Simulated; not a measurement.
# AlFH3NSi: single points with varied inputs, part 2 of 2

Gaussian basis; the settings change from run to run. Earlier steps stand in the parts before.

## 9. PBE-QIDH/6-31G*

Options: relativity set to scalar.

in.yaml

```yaml
crystal:
  periodic: [false, false, false]
  atoms:
    - {symbol: F, position_ang: [-0.255155, -2.719762, 1.375876]}
    - {symbol: Al, position_ang: [-0.277783, -1.260133, 0.623583]}
    - {symbol: N, position_ang: [0.911597, -0.081330, 0.072742]}
    - {symbol: Si, position_ang: [-0.572379, 0.749166, -0.424407]}
    - {symbol: H, position_ang: [1.869239, 0.218279, -0.036482]}
    - {symbol: H, position_ang: [-0.856947, 2.058494, 0.231581]}
    - {symbol: H, position_ang: [-0.757372, 0.967286, -1.888594]}
basis:
  gaussian: {orbitals: "6-31G*"}
hamiltonian: {xc: {name: PBE-QIDH}, pseudopotentials: {relativity: scalar}}
output: {forces: true}
```

On the command line:

```bash
$ dft run in.yaml --threads 2 --pin off --events-out ev --progress --plain --max-ram 4352MiB
```

The program printed:

```text
Functional definition: PBE-QIDH
  name "PBE-QIDH"
  cite "Brémond, Sancho-García, Pérez-Jiménez & Adamo, J. Chem. Phys. 141, 031101 (2014) doi:10.1063/1.4890314"
  cite "Perdew, Burke & Ernzerhof, Phys. Rev. Lett. 77, 3865 (1996) doi:10.1103/PhysRevLett.77.3865"
  parameter a = 3^(-1/3)
  parameter c = 1/3
  exchange = (1 - a)*pbe_x + a*exact_x
  correlation = (1 - c)*pbe_c + c*(mp2_os + mp2_ss)
687 factors; integrals over basis functions are off by at most 7.7e-4 eV
mean field evaluation 1: about -18731.7501 eV, gradient 5.2e1 eV
mean field evaluation 2: about -18731.7848 eV, gradient 5.2e1 eV
mean field evaluation 4: about -18737.0071 eV, gradient 3.7e0 eV
mean field evaluation 8: about -18737.0544 eV, gradient 3.0e-1 eV
mean field evaluation 16: about -18737.0551 eV, gradient 8.1e-5 eV
mean field -18737.05506698 eV, -688.5740732796 hartree, gradient 3.2e-6 eV, S^2 0.000000; 0 other end points of the search recorded, 0 dependent functions left out
12 core orbitals not correlated: weight in the atoms' cores, before any rotation towards them, 1.000 or more for the frozen orbitals, at most 0.000 for the correlated occupied ones
reference -18737.05508063 eV, -688.5740737809 hartree; 11, 11 occupied and 51, 51 virtual orbitals, 687 factors
second order -14.67768631 eV of doubles, -0.00000000 eV of singles
the calculation of the forces begins
Total energy: -18741.94764273 eV, -688.7538721219 hartree
Relativity: scalar
Atom 0 at    -0.255155    -2.719762     1.375876 Å, force    -0.026111    -0.020145     0.009150 eV/Å
Atom 1 at    -0.277783    -1.260133     0.623583 Å, force    -0.083862    -0.058508     0.026157 eV/Å
Atom 2 at     0.911597    -0.081330     0.072742 Å, force     0.266692     0.014427     0.005077 eV/Å
Atom 3 at    -0.572379     0.749166    -0.424407 Å, force    -0.180997     0.175182    -0.098638 eV/Å
Atom 4 at     1.869239     0.218279    -0.036482 Å, force     0.028910    -0.001918     0.002348 eV/Å
Atom 5 at    -0.856947     2.058494     0.231581 Å, force     0.000986    -0.090823    -0.042611 eV/Å
Atom 6 at    -0.757372     0.967286    -1.888594 Å, force    -0.005617    -0.018215     0.098518 eV/Å
Dipole moment:     0.128955     0.141574    -0.066806 e Å
```

It took 3.1 s on 2 threads of Arm Neoverse V2, shared host.

Largest force 0.271 eV/Å, dipole 0.97 D.

## 10. MP2/ANO-RCC-VTZP

Options: multiplicity 3, restricted open-shell orbitals, coordinates scaled by 0.92, a grid of angular degree 11.

in.yaml

```yaml
crystal:
  periodic: [false, false, false]
  atoms:
    - {symbol: F, position_ang: [-0.234743, -2.502181, 1.265806]}
    - {symbol: Al, position_ang: [-0.255560, -1.159322, 0.573696]}
    - {symbol: N, position_ang: [0.838669, -0.074823, 0.066923]}
    - {symbol: Si, position_ang: [-0.526589, 0.689233, -0.390454]}
    - {symbol: H, position_ang: [1.719700, 0.200817, -0.033563]}
    - {symbol: H, position_ang: [-0.788391, 1.893814, 0.213055]}
    - {symbol: H, position_ang: [-0.696782, 0.889903, -1.737506]}
basis:
  gaussian: {orbitals: ANO-RCC-VTZP, final_grid: {core_spheres: 5, valence_spheres: 4, degree: 11}}
magnetization: {spin_polarized: false, initial_magnetization: 2}
hamiltonian: {xc: {name: HF}}
correlation: {method: mp2}
```

Same command.

The program printed:

```text
Functional definition: HF
  name "HF"
  cite "Fock, Z. Phys. 61, 126 (1930) doi:10.1007/BF01340294"
  parent pbe
  exchange = exact_x
  correlation = 0
1046 factors; integrals over basis functions are off by at most 8.8e-4 eV
mean field evaluation 1: about -18706.0315 eV, gradient 4.8e1 eV
mean field evaluation 2: about -18706.0442 eV, gradient 4.8e1 eV
mean field evaluation 4: about -18711.2629 eV, gradient 4.1e0 eV
mean field evaluation 8: about -18711.4455 eV, gradient 7.3e-1 eV
mean field evaluation 16: about -18711.4597 eV, gradient 1.6e-2 eV
mean field evaluation 32: about -18711.4597 eV, gradient 8.4e-2 eV
mean field evaluation 64: about -18711.4626 eV, gradient 3.0e-6 eV
mean field evaluation 96: about -18711.4594 eV, gradient 1.1e-1 eV
mean field -18711.46263391 eV, -687.6335687113 hartree, gradient 2.5e-6 eV, S^2 2.000000; 7 other end points of the search recorded, 0 dependent functions left out
mean field evaluation 128: about -18711.5281 eV, gradient 1.8e-1 eV
mean field evaluation 160: about -18711.5304 eV, gradient 6.8e-3 eV
mean field evaluation 192: about -18711.5303 eV, gradient 1.7e-2 eV
mean field evaluation 224: about -18709.5010 eV, gradient 1.2e0 eV
12 core orbitals not correlated: weight in the atoms' cores, before any rotation towards them, 0.999 or more for the frozen orbitals, at most 0.000 for the correlated occupied ones
reference -18711.46263391 eV, -687.6335687113 hartree; 12, 10 occupied and 146, 148 virtual orbitals, 1046 factors
second order -17.11249162 eV of doubles, -0.03941954 eV of singles
Total energy: -18728.61454507 eV, -688.2638898205 hartree
Relativity: scalar
```

Wall time 31 s (2 threads of Arm Neoverse V2, shared host); peak memory 0.43 GiB.

## 11. The runs in one table

| level | charge | multiplicity | geometry | functions | energy (eV) | time |
| --- | --- | --- | --- | --- | --- | --- |
| wB97M-V/def2-TZVPD | 0 | 1 | shaken | 190 | -18732.378 | 10 s |
| CAM-B3LYP/aug-cc-pVTZ | 0 | 1 | relaxed | 261 | -18733.740 | 8.5 s |
| B97M-V/cc-pVTZ-DK | -1 | 2 | relaxed | 170 | -18760.907 | 72 s |
| PBE/ANO-RCC-VTZP | 0 | 1 | relaxed | 170 | -18754.679 | 4.9 s |
| B3LYP5/6-31++G** | 0 | 1 | relaxed | 102 | -18728.036 | 1.6 s |
| wPBEh/def2-SVPD | 1 | 2 | scaled | 115 | -18700.785 | 5.5 s |
| PBEsol/cc-pVTZ | 0 | 1 | relaxed | 170 | -18680.806 | 9.5 s |
| PBE-QIDH/6-31G* | 0 | 1 | relaxed | 74 | -18741.948 | 3.1 s |
| MP2/ANO-RCC-VTZP | 0 | 3 | scaled | 170 | -18728.615 | 31 s |

## 12. Outcome

The summary covers parts 1 to 2.

| quantity | value |
| --- | --- |
| runs | 9 |
| quickest | B3LYP5/6-31++G**, 1.6 s |
| slowest | B97M-V/cc-pVTZ-DK, 72 s |
| spread of total energies, same state and geometry | 73.9 eV |
| dipole, same state and geometry | 0.97 to 1.11 D |

**Reading.** Run time spans a factor of 45, from B3LYP5/6-31++G** to B97M-V/cc-pVTZ-DK. The jobs differ in tasks and options as well as level. Total energies at one charge and spin differ by 74 eV between levels, so only differences within one level mean anything. Some of these runs are scalar-relativistic and others not, which shifts the totals of all-electron atoms past neon by eV; core potentials, where a basis has them, take the core out of the total altogether. At the PBE0-D4/def2-TZVP geometry and in the same state, runs without warnings or point charges leave forces up to 0.81 eV/Å (PBE/ANO-RCC-VTZP), against 3.3 eV/Å where the atoms were moved. At that geometry and state the dipole changes by 14 % between the lowest and highest value.
